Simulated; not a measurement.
**CaBr2: symmetry broken, then relaxed**

Aim: for CaBr2, disturb the structure and relax it again and break the symmetry and see whether a relaxation comes back.

Method: DFT PBE, scalar-relativistic, plane waves, PAW.

1 further run of the same task is left out (set aside as unsound or not needed).

## Step 1: The starting structure

Symmetry: P4_2/mnm, No. 136, tetragonal system. The conventional cell has a = 6.862 Å, b = 6.862 Å, c = 4.401 Å, α = 90.00°, β = 90.00°, γ = 90.00°. Around Ca (site symmetry mmm) lie 6 Br at 2.92 to 2.94 Å. Around Br (site symmetry m2m) lie 3 Ca at 2.92 to 2.94 Å.

Coordinates:

```
Ca Br
1.0
     6.86219    0.00000    0.00000
     0.00000    6.86219    0.00000
     0.00000    0.00000    4.40130
Ca Br
2 4
Direct
  0.00000 0.00000 0.00000
  0.50000 0.50000 0.50000
  0.80295 0.19705 0.50000
  0.69705 0.69705 0.00000
  0.30295 0.30295 0.00000
  0.19705 0.80295 0.50000
```

It goes back to an entry of the Materials Project, which need not be the stable form.

This cell was relaxed beforehand with the same method: volume 34.54 Å³/atom, gap on the mesh 4.45 eV.

## Step 2: The reference: the undisturbed cell on the scan's mesh

input.yaml reads:

```yaml
crystal:
  lattice:
    - [6.862187884, 0.0, 0.0]
    - [0.0, 6.862187884, 0.0]
    - [0.0, 0.0, 4.4013024729]
  atoms:
    - { symbol: Ca, position: [0.0, 0.0, 0.0] }
    - { symbol: Ca, position: [0.5, 0.5, 0.5] }
    - { symbol: Br, position: [0.8029475226, 0.1970524774, 0.5] }
    - { symbol: Br, position: [0.6970524774, 0.6970524774, 0.0] }
    - { symbol: Br, position: [0.3029475226, 0.3029475226, 0.0] }
    - { symbol: Br, position: [0.1970524774, 0.8029475226, 0.5] }
basis:
  ecutwfc: 420
kpoints:
  mp_grid: { grid: [4, 4, 6] }
hamiltonian:
  xc: pbe
scf:
  occupations: { method: gaussian, width: 0.05 }
output:
  forces: true
  stress: true
  eigenvalues: true
  write_density: true
  write_potential: true
  elf: true
  volumetric_format: npy
```

Launch:

```
dft run input.yaml --threads 1 --pin off --max-ram 2560MiB --backend cpu --events-out ev --progress --plain --runs-dir out
```

Log:

```text
Warning: RAYON_NUM_THREADS=1 ignored (pool sized by the plan → 1); use --threads N
Engine: dft, aarch64-unknown-linux-gnu
Pseudopotentials: kind: paw
Pseudopotential: Ca, paw, valence charge 10, recommended cutoff 420 eV (normal), Ca.paw
Pseudopotential: Br, paw, valence charge 7, recommended cutoff 420 eV (normal), Br.paw
Functional definition: PBE
  parameter kappa = 0.804
  parameter beta = 0.06672455060314922
  exchange = pbe_x(kappa = kappa, mu = beta*pi^2/3)
  correlation = pbe_c(beta = beta)
Crystal: 6 atoms, lattice volume = 207.256 Å³
Basis set: ecut = 420 eV, 4059 PW (Γ), exchange–correlation on 96×96×60 points (8 copies of the dense FFT grid, shifted against one another)
Bands: 30, of which v1, the nominal top of the filled ones, is band 24 counted from 1 (23 counted from 0)
Symmetry: 16 space group operations
Space group: P42/mnm (ITA 136), of the structure as read, at distance tolerance 5.9e-5 Å
k-points: 24 of 96
Non-local potential: Ca, projectors of the file, l = 0: 3, l = 1: 2, l = 2: 2
Non-local potential: Br, projectors of the file, l = 0: 2, l = 1: 2, l = 2: 2
PAW form: soft (Blöchl's): semilocal exchange-correlation on the pseudo side does not see the compensation charge
PAW one-centre angular grid: Ca, 110 points (default); XC on 64 Gauss nodes
PAW one-centre angular grid: Br, 110 points (default); XC on 64 Gauss nodes
Initial density: superposition of atomic densities (neutral atoms: chi_scale 0, normalization atom), corrected by the library's trained network
Initial wavefunctions: pseudopotential atomic-orbital guess
Functional: x = pbe(κ = 0.804, μ = 0.2195149727645171), c = pbe(β = 0.06672455060314922)
SCF iter   1: F=—  HF=-14778.735734 eV  |F-HF|=—  |Δ(HF+E_count)|=         —  Δρ=5.28e-4  dr2=4.64e-4  ethr=1.77e-3  ⟨swp⟩=10.2  Hψ=4258  notcnv=0
preconditioner: auto → Resta (q_TF=auto, 2.138 Å⁻¹)  ε∞=3.3  [insulator: Δε(μ)=4.438 eV  Ē_g=9.550 eV  σ=0.050 eV  W_gap=1.00  n_scr=38 (ndim 8)  ℏωp=14.6 eV  f_vac=0.074  D(μ)=0.00/eV (n_scr^D=0)  ε∞_Penn≈3.3]
SCF iter   2: F=—  HF=-14778.738024 eV  |F-HF|=—  |Δ(HF+E_count)|=   2.29e-3  Δρ=3.71e-4  dr2=4.11e-4  ethr=9.67e-7  ⟨swp⟩=3.2  Hψ=1880  notcnv=0  defer=4
SCF iter   3: F=—  HF=-14778.738140 eV  |F-HF|=—  |Δ(HF+E_count)|=   1.16e-4  Δρ=1.34e-4  dr2=3.38e-5  ethr=8.56e-7  ⟨swp⟩=2.0  Hψ=988  notcnv=0  defer=4
SCF iter   4: F=—  HF=-14778.738208 eV  |F-HF|=—  |Δ(HF+E_count)|=   6.83e-5  Δρ=4.34e-5  dr2=5.13e-6  ethr=7.04e-8  ⟨swp⟩=2.0  Hψ=1058  notcnv=0  defer=4
SCF iter   5: F=—  HF=-14778.738214 eV  |F-HF|=—  |Δ(HF+E_count)|=   6.01e-6  Δρ=2.20e-5  dr2=1.73e-6  ethr=1.07e-8  ⟨swp⟩=2.0  Hψ=945  notcnv=0  defer=4
SCF iter   6: F=—  HF=-14778.738214 eV  |F-HF|=—  |Δ(HF+E_count)|=   1.38e-7  Δρ=9.65e-6  dr2=3.73e-7  ethr=3.61e-9  ⟨swp⟩=2.1  Hψ=904  notcnv=0  defer=4
SCF iter   7: F=-14778.738214 eV  HF=-14778.738214 eV  |F-HF|=4.51e-8  |Δ(HF+E_count)|=   1.03e-7  Δρ=3.59e-6  dr2=5.76e-8  ethr=2.08e-10  ⟨swp⟩=14.1  Hψ=5457  notcnv=0
SCF 1 converged in 7 iterations: F = -14778.738214 eV  dr2 = 5.76e-8
SCF converged after 7 iterations
Free energy (F): -14778.738214 eV
Harris-Foulkes:  -14778.738214 eV  (|F-HF|=4.51e-8)
Internal energy: -14778.738214 eV  (E = F + TS)
E sigma→0 (E₀):  -14778.738214 eV
Fermi energy:    4.064127 eV
--- Per-component energies (eV) ---
  E_band       = -449.555331
  E_kinetic    = 1089.550285
  E_local      = -2849.341359  (includes V_loc(G=0)·N_el)
  E_nonlocal   = 407.812914
  E_hartree    = 918.168736
  E_xc         = -1334.425534
  E_vxc        = -758.894205  (∫ρ·V_xc dr)
  E_paw        = -10702.817691  (= ΣΔE_a)
  E_vpaw       = -175.024073  (= ΣTr[D̂ρ^β])
  E_aug_tail   = -0.000012  (compensation charges beyond the density's cutoff)
  E_ewald      = -2307.685552
  E_smearing   = -0.000000  (= −TS)
  E_closure    = 0.000000  (closes the sum)
  Σ components = -14778.738214   (vs F -14778.738214, Δ=0.00e0)
--- Forces (eV/Å), atoms counted from 1 ---
  atom   1  Ca     0.00000000    -0.00000000     0.00000000
  atom   2  Ca     0.00000000     0.00000000     0.00000000
  atom   3  Br     0.00120102    -0.00120102     0.00000000
  atom   4  Br    -0.00120102    -0.00120102     0.00000000
  atom   5  Br     0.00120102     0.00120102     0.00000000
  atom   6  Br    -0.00120102     0.00120102     0.00000000
  max |Σ_I F_I| component: 1.08e-18 eV/Å
--- Stress (GPa, compression-positive) ---
        0.014340       0.000000       0.000000
        0.000000       0.014340       0.000000
        0.000000       0.000000      -0.032360
  P = ⅓ Tr σ = -0.0012 GPa (-0.012 kbar)
--- Band table (eV; the first three rows and the last of 24) ---
  k-point 0: bands = ["-37.5861", "-37.5857", "-18.6108", "-18.6108", "-18.5899", "-18.5899", "-18.5766", "-18.5740", "-11.4178", "-11.0901", "-11.0393", "-11.0393", "-1.0874", "-0.0017", "0.0790", "0.3660", "0.3660", "0.5739", "0.6093", "0.6093", "1.3265", "1.5762", "1.5762", "1.8401", "6.2882", "6.3262", "6.6923", "7.1442", "7.1627", "7.1627"]
  k-point 1: bands = ["-37.5858", "-37.5854", "-18.6070", "-18.6070", "-18.5893", "-18.5893", "-18.5880", "-18.5859", "-11.3648", "-11.0786", "-11.0458", "-11.0458", "-0.9613", "0.0177", "0.1976", "0.2874", "0.2874", "0.3494", "0.6638", "0.6638", "0.9274", "1.4617", "1.4617", "1.7404", "6.6029", "6.7954", "7.0116", "7.0747", "7.0843", "7.0843"]
  k-point 2: bands = ["-37.5851", "-37.5849", "-18.6107", "-18.6096", "-18.5996", "-18.5996", "-18.5880", "-18.5880", "-11.2408", "-11.0725", "-11.0589", "-11.0589", "-0.6467", "-0.0025", "0.0033", "0.2335", "0.2335", "0.2484", "0.5278", "0.6748", "0.6748", "1.2260", "1.2260", "1.4383", "7.0356", "7.1066", "7.1962", "7.1962", "7.3174", "7.6438"]
  k-point 23: bands = ["-37.5847", "-37.5847", "-18.6216", "-18.6216", "-18.5961", "-18.5961", "-18.5872", "-18.5872", "-11.1108", "-11.1108", "-11.0770", "-11.0770", "-0.7090", "-0.7090", "-0.1741", "-0.1741", "0.4841", "0.4841", "0.6368", "0.6368", "1.3077", "1.3077", "1.4458", "1.4458", "7.0673", "7.0673", "7.0847", "7.0847", "7.6471", "7.6471"]
```

It took 13 s on 1 thread of Arm Neoverse V1, shared host; peak memory 0.43 GiB.

Density in a lattice plane of the grid's cell (edges 6.86 and 6.86 Å, at 0.000 of the third edge), which holds Ca and Br.

Values in e/Å³, 12 rows by 12 columns:
```
3.03 1.04 0.08 0.02 0.01 0.01 0.02 0.05 0.10 0.11 0.13 1.07
0.16 0.08 0.03 0.02 0.01 0.01 0.07 0.29 0.68 0.63 0.26 0.13
0.03 0.02 0.02 0.02 0.01 0.03 0.16 0.86 0.88 1.04 0.63 0.11
0.02 0.01 0.01 0.01 0.01 0.03 0.19 0.94 0.55 0.88 0.68 0.10
0.01 0.01 0.01 0.03 0.03 0.04 0.11 0.45 0.94 0.86 0.29 0.05
0.01 0.02 0.07 0.16 0.19 0.11 0.06 0.11 0.19 0.16 0.07 0.02
0.01 0.05 0.29 0.86 0.94 0.45 0.11 0.04 0.03 0.03 0.01 0.01
0.02 0.10 0.68 0.88 0.55 0.94 0.19 0.03 0.01 0.01 0.01 0.01
0.03 0.11 0.63 1.04 0.88 0.86 0.16 0.03 0.01 0.02 0.02 0.02
0.16 0.13 0.26 0.63 0.68 0.29 0.07 0.01 0.01 0.02 0.03 0.08
3.03 1.07 0.13 0.11 0.10 0.05 0.02 0.01 0.01 0.02 0.08 1.04
6.91 3.03 0.16 0.03 0.02 0.01 0.01 0.01 0.02 0.03 0.16 3.03
```
Columns run along the first of these edges and rows up along the second, over one cell in 12 and 12 even steps from the bottom left corner. Atoms in the plane (fractional): Ca at (0.00, 0.00), Br at (0.70, 0.70), Br at (0.30, 0.30).

ELF in the same plane.

Values, 12 rows by 12 columns:
```
0.85 0.77 0.05 0.01 0.01 0.01 0.10 0.48 0.64 0.51 0.07 0.76
0.17 0.05 0.02 0.02 0.01 0.03 0.50 0.82 0.88 0.88 0.65 0.07
0.02 0.01 0.02 0.01 0.01 0.09 0.70 0.88 0.25 0.43 0.88 0.51
0.04 0.01 0.01 0.01 0.01 0.10 0.68 0.84 0.04 0.25 0.88 0.64
0.02 0.01 0.03 0.09 0.10 0.05 0.35 0.79 0.84 0.88 0.82 0.48
0.00 0.10 0.50 0.70 0.68 0.35 0.08 0.35 0.68 0.70 0.50 0.10
0.02 0.48 0.82 0.88 0.84 0.79 0.35 0.05 0.10 0.09 0.03 0.01
0.04 0.64 0.88 0.25 0.04 0.84 0.68 0.10 0.01 0.01 0.01 0.01
0.02 0.51 0.88 0.43 0.25 0.88 0.70 0.09 0.01 0.01 0.02 0.01
0.17 0.07 0.65 0.88 0.88 0.82 0.50 0.03 0.01 0.02 0.02 0.05
0.85 0.76 0.07 0.51 0.64 0.48 0.10 0.01 0.01 0.01 0.05 0.77
0.74 0.85 0.17 0.02 0.04 0.02 0.00 0.02 0.04 0.02 0.17 0.85
```
Columns run along the first of these edges and rows up along the second, over one cell in 12 and 12 even steps from the bottom left corner. Atoms in the plane (fractional): Ca at (0.00, 0.00), Br at (0.70, 0.70), Br at (0.30, 0.30).

Both are smooth fields of the valence electrons: close to the nuclei they are not physical.

The highest ELF values outside the cores: 0.89 in the shell around Br, 0.9 Å from Br.

The reference gives a free energy of -14778.7382 eV, pressure 0.00 GPa, largest force 0.002 eV/Å and gap on the mesh 4.45 eV.

## Step 3: Changed: mixing.algorithm broyden, mixing.beta 0.5

Changes to input.yaml since step 2:

```diff
@@ -20,9 +20,6 @@
   occupations: { method: gaussian, width: 0.05 }
+  mixing: { algorithm: broyden, beta: 0.5 }
 output:
   forces: true
+  eigenvalues: true
   stress: true
-  eigenvalues: true
-  write_density: true
-  write_potential: true
-  elf: true
-  volumetric_format: npy
```

Launch:

```
dft run input.yaml --threads 1 --pin off --max-ram 2560MiB --backend cpu --events-out ev --progress --plain --runs-dir out
```

Log, shortened:

```text
Warning: RAYON_NUM_THREADS=1 ignored (pool sized by the plan → 1); use --threads N
[...]
[... 4 set-up lines as earlier in the session ...]
[...]
Crystal: 6 atoms, lattice volume = 207.256 Å³
[...]
  atom   3  Br     0.00122343    -0.00122343     0.00000000
  atom   4  Br    -0.00122343    -0.00122343     0.00000000
  atom   5  Br     0.00122343     0.00122343     0.00000000
  atom   6  Br    -0.00122343     0.00122343     0.00000000
[...]
--- Stress (GPa, compression-positive) ---
        0.014290       0.000000       0.000000
        0.000000       0.014290       0.000000
        0.000000       0.000000      -0.032672
  P = ⅓ Tr σ = -0.0014 GPa (-0.014 kbar)
--- Band table (eV; the first three rows and the last of 24) ---
[...]
```

Wall time 8.6 s (1 thread of Arm Neoverse V1, shared host); peak memory 0.42 GiB.

| run | ending | energy change | pressure (GPa) | gap (eV) | force (eV/Å) | cycles | time |
| --- | --- | --- | --- | --- | --- | --- | --- |
| step 2 | converged | 0 | 0.0 | 4.45 | 0.00 | 7 | 13 s |
| variant | converged | 0.0 meV/atom | 0.0 | 4.45 | 0.00 | 6 | 8.6 s |

The changed mixing doesn't alter the result here (within 0.5 meV/atom).

## Step 4: The disturbance

Cell sheared at random, sigma 0.1, atoms nudged by 0.01 Å. Displacements in the unstrained cell, with the mean shift removed:

| atom | ux (Å) | uy (Å) | uz (Å) |
| --- | --- | --- | --- |
| Ca1 | 0.015 | -0.003 | 0.014 |
| Ca2 | -0.011 | -0.016 | -0.005 |
| Br3 | -0.011 | 0.008 | 0.015 |
| Br4 | -0.010 | -0.001 | -0.002 |
| Br5 | 0.009 | 0.003 | -0.022 |
| Br6 | 0.009 | 0.009 | -0.001 |

Strain (xx, yy, zz, yz, xz, xy; engineering shear): (0.0296, -0.0629, 0.0333, -0.0548, 0.0945, -0.0016).

## Step 5: Single point of the disturbed structure

input.yaml reads:

```yaml
crystal:
  lattice:
    - [7.0650695573, -0.0055653582, 0.3243251937]
    - [-0.0055653582, 6.4307122961, -0.1880797897]
    - [0.2080172244, -0.1206315038, 4.5479191174]
  atoms:
    - { symbol: Ca, position: [0.0021800445, -0.0004176696, 0.0032019424] }
    - { symbol: Ca, position: [0.4983398413, 0.4976272436, 0.4989348097] }
    - { symbol: Br, position: [0.8012817129, 0.1981940544, 0.5034215981] }
    - { symbol: Br, position: [0.6955893653, 0.6969548449, -0.0004852039] }
    - { symbol: Br, position: [0.3042585261, 0.3033159147, -0.0049175871] }
    - { symbol: Br, position: [0.1983505099, 0.804325612, 0.4998444409] }
basis:
  ecutwfc: 420
kpoints:
  mp_grid: { grid: [4, 4, 6] }
hamiltonian:
  xc: pbe
scf:
  occupations: { method: gaussian, width: 0.05 }
output:
  forces: true
  stress: true
  eigenvalues: true
  write_density: true
  write_potential: true
  elf: true
  volumetric_format: npy
```

Launch:

```
dft run input.yaml --threads 1 --pin off --max-ram 2560MiB --backend cpu --events-out ev --progress --plain --runs-dir out
```

Log:

```text
Warning: RAYON_NUM_THREADS=1 ignored (pool sized by the plan → 1); use --threads N
[... 9 set-up lines as earlier in the session ...]
Crystal: 6 atoms, lattice volume = 206.034 Å³
Basis set: ecut = 420 eV, 4033 PW (Γ), exchange–correlation on 96×90×64 points (8 copies of the dense FFT grid, shifted against one another)
Bands: 30, of which v1, the nominal top of the filled ones, is band 24 counted from 1 (23 counted from 0)
Symmetry: 1 space group operations
Space group: P1 (ITA 1), of the structure as read, at distance tolerance 5.9e-5 Å
k-points: 52 of 96 (time reversal used)
[... 8 set-up lines as earlier in the session ...]
SCF iter   1: F=—  HF=-14778.575454 eV  |F-HF|=—  |Δ(HF+E_count)|=         —  Δρ=5.81e-4  dr2=6.63e-4  ethr=1.77e-3  ⟨swp⟩=10.8  Hψ=9576  notcnv=0
preconditioner: auto → Resta (q_TF=auto, 2.140 Å⁻¹)  ε∞=3.4  [insulator: Δε(μ)=4.256 eV  Ē_g=9.513 eV  σ=0.050 eV  W_gap=1.00  n_scr=34 (ndim 8)  ℏωp=14.6 eV  f_vac=0.075  D(μ)=0.00/eV (n_scr^D=0)  ε∞_Penn≈3.4]
SCF iter   2: F=—  HF=-14778.577940 eV  |F-HF|=—  |Δ(HF+E_count)|=   2.49e-3  Δρ=3.67e-4  dr2=3.83e-4  ethr=1.38e-6  ⟨swp⟩=3.2  Hψ=3976  notcnv=0  defer=17
SCF iter   3: F=—  HF=-14778.578082 eV  |F-HF|=—  |Δ(HF+E_count)|=   1.42e-4  Δρ=1.68e-4  dr2=6.67e-5  ethr=7.98e-7  ⟨swp⟩=2.0  Hψ=2085  notcnv=0  defer=17
SCF iter   4: F=—  HF=-14778.578233 eV  |F-HF|=—  |Δ(HF+E_count)|=   1.51e-4  Δρ=4.35e-5  dr2=5.93e-6  ethr=1.39e-7  ⟨swp⟩=2.0  Hψ=2299  notcnv=0  defer=17
SCF iter   5: F=—  HF=-14778.578239 eV  |F-HF|=—  |Δ(HF+E_count)|=   6.29e-6  Δρ=2.23e-5  dr2=1.80e-6  ethr=1.24e-8  ⟨swp⟩=2.0  Hψ=2060  notcnv=0  defer=17
SCF iter   6: F=—  HF=-14778.578239 eV  |F-HF|=—  |Δ(HF+E_count)|=   1.02e-7  Δρ=9.38e-6  dr2=3.42e-7  ethr=3.74e-9  ⟨swp⟩=2.0  Hψ=1941  notcnv=0  defer=17
SCF iter   7: F=-14778.578239 eV  HF=-14778.578239 eV  |F-HF|=4.12e-8  |Δ(HF+E_count)|=   8.81e-8  Δρ=3.50e-6  dr2=5.41e-8  ethr=2.08e-10  ⟨swp⟩=14.6  Hψ=11838  notcnv=0
SCF 1 converged in 7 iterations: F = -14778.578239 eV  dr2 = 5.41e-8
SCF converged after 7 iterations
Free energy (F): -14778.578239 eV
Harris-Foulkes:  -14778.578239 eV  (|F-HF|=4.12e-8)
Internal energy: -14778.578239 eV  (E = F + TS)
E sigma→0 (E₀):  -14778.578239 eV
Fermi energy:    4.104352 eV
--- Per-component energies (eV) ---
  E_band       = -445.704969
  E_kinetic    = 1089.925683
  E_local      = -2824.502546  (includes V_loc(G=0)·N_el)
  E_nonlocal   = 407.922764
  E_hartree    = 907.529234
  E_xc         = -1334.557019
  E_vxc        = -759.071666  (∫ρ·V_xc dr)
  E_paw        = -10702.838419  (= ΣΔE_a)
  E_vpaw       = -175.041304  (= ΣTr[D̂ρ^β])
  E_aug_tail   = -0.000013  (compensation charges beyond the density's cutoff)
  E_ewald      = -2322.057922
  E_smearing   = -0.000000  (= −TS)
  E_closure    = -0.000000  (closes the sum)
  Σ components = -14778.578239   (vs F -14778.578239, Δ=0.00e0)
--- Forces (eV/Å), atoms counted from 1 ---
  atom   1  Ca    -0.08874687    -0.00925805     0.02100699
  atom   2  Ca     0.06508383     0.06534421    -0.04333136
  atom   3  Br     0.06225742    -0.02130907     0.23005485
  atom   4  Br    -0.04942354    -0.00677220    -0.05615321
  atom   5  Br     0.02066677     0.00198692     0.12287593
  atom   6  Br    -0.00983701    -0.02999614    -0.27445500
  max |Σ_I F_I| component: 4.32e-6 eV/Å
--- Stress (GPa, compression-positive) ---
        0.091554      -0.101457      -1.299442
       -0.101457       0.966246       0.817735
       -1.299442       0.817735      -0.346504
  P = ⅓ Tr σ = 0.2371 GPa (2.371 kbar)
--- Band table (eV; the first three rows and the last of 52) ---
  k-point 0: bands = ["-37.5387", "-37.5157", "-18.5671", "-18.5554", "-18.5428", "-18.5215", "-18.5170", "-18.5092", "-11.3510", "-10.9987", "-10.9699", "-10.8738", "-1.0042", "0.0754", "0.1276", "0.3679", "0.4779", "0.5417", "0.6703", "0.7529", "1.3289", "1.6130", "1.8463", "1.9765", "6.2322", "6.4027", "6.9167", "7.1416", "7.1653", "7.3169"]
  k-point 1: bands = ["-37.5385", "-37.5156", "-18.5648", "-18.5523", "-18.5444", "-18.5292", "-18.5183", "-18.5152", "-11.3007", "-11.0062", "-10.9634", "-10.8844", "-0.8893", "0.0740", "0.2219", "0.2674", "0.3779", "0.5195", "0.6550", "0.8542", "1.0093", "1.4903", "1.6914", "1.8603", "6.6818", "6.7155", "7.0445", "7.1097", "7.1396", "7.3384"]
  k-point 2: bands = ["-37.5382", "-37.5152", "-18.5630", "-18.5501", "-18.5484", "-18.5404", "-18.5278", "-18.5168", "-11.1813", "-11.0181", "-10.9667", "-10.9108", "-0.5964", "0.0181", "0.0597", "0.2889", "0.3834", "0.4383", "0.5692", "0.7603", "0.9004", "1.2848", "1.3855", "1.5247", "7.0814", "7.1339", "7.2187", "7.2897", "7.3867", "7.7066"]
  k-point 51: bands = ["-37.5380", "-37.5150", "-18.5664", "-18.5538", "-18.5499", "-18.5394", "-18.5311", "-18.5173", "-11.0843", "-11.0407", "-10.9752", "-10.9321", "-0.6817", "-0.6700", "-0.1291", "-0.1270", "0.5726", "0.5841", "0.7934", "0.8103", "1.3440", "1.4589", "1.6344", "1.7135", "7.1313", "7.1473", "7.2283", "7.2483", "7.5406", "7.5627"]
```

It took 36 s on 1 thread of Arm Neoverse V1, shared host; peak memory 0.49 GiB.

Density in a lattice plane of the grid's cell (edges 7.07 and 6.43 Å, at 0.003 of the third edge), which holds Ca and Br.

Ten even steps from '0' (0.01 e/Å³) to '9' (6.88 e/Å³):
```
762000000000000000000025
210000000000000000000001
000000000000000011100000
000000000000000111110000
000000000000001100110000
000000000000001100110000
000000000000000111110000
000000000000000011000000
000000000000000000000000
000000011000000000000000
000001111100000000000000
000001100110000000000000
000001100110000000000000
000001111100000000000000
000000111000000000000000
210000000000000000000001
762000000000000000000025
984100000000000000000038
```
Columns run along the first of these edges and rows up along the second, over one cell in 24 and 18 even steps from the bottom left corner. Atoms in the plane (fractional): Ca at (0.00, 1.00), Br at (0.70, 0.70), Br at (0.30, 0.30).

ELF in the same plane.

Ten even steps from ' ' (0.00) to '@' (0.89):
```
@@@@@@**                  ..--++++++==..  ==@@@@
@@%%##::                ::++##%%@@@@%%**....++%%
----..                ::++%%@@@@@@@@@@@@##::  ::
                      --##@@@@@@**++%%@@@@##::  
                      ==##@@@@++    ::%%@@%%**..
                      --##@@@@++    ::@@@@%%**::
                      ..++%%@@%%****%%@@@@%%**::
        ..--======::..  ..++%%@@@@@@@@@@%%**--  
    ..--**##%%%%%%##==..  ..==##%%%%%%##**--..  
  ..--##%%@@@@@@@@@@%%++..  ..::======--..      
  ::**%%@@@@%%****@@@@%%++..                    
  ::**%%@@%%::    ++@@@@##--                    
  ..**%%@@%%::    ++@@@@##==                    
    ::##@@@@%%++**@@@@@@##--                    
--::  ::##@@@@@@@@@@@@%%++..                ..::
@@%%++....**%%@@@@%%##++::                ::**%%
@@@@@@++  ..==++++++--..                  ++@@@@
%%@@@@##..      ..              ..        **@@@@
```
Columns run along the first of these edges and rows up along the second, over one cell in 24 and 18 even steps from the bottom left corner. Atoms in the plane (fractional): Ca at (0.00, 1.00), Br at (0.70, 0.70), Br at (0.30, 0.30).

Both are smooth fields of the valence electrons: close to the nuclei they are not physical.

Maxima of ELF outside the ion cores: 0.90 in the shell around Br, 0.9 Å from Br.

[end of part 1 of 3]
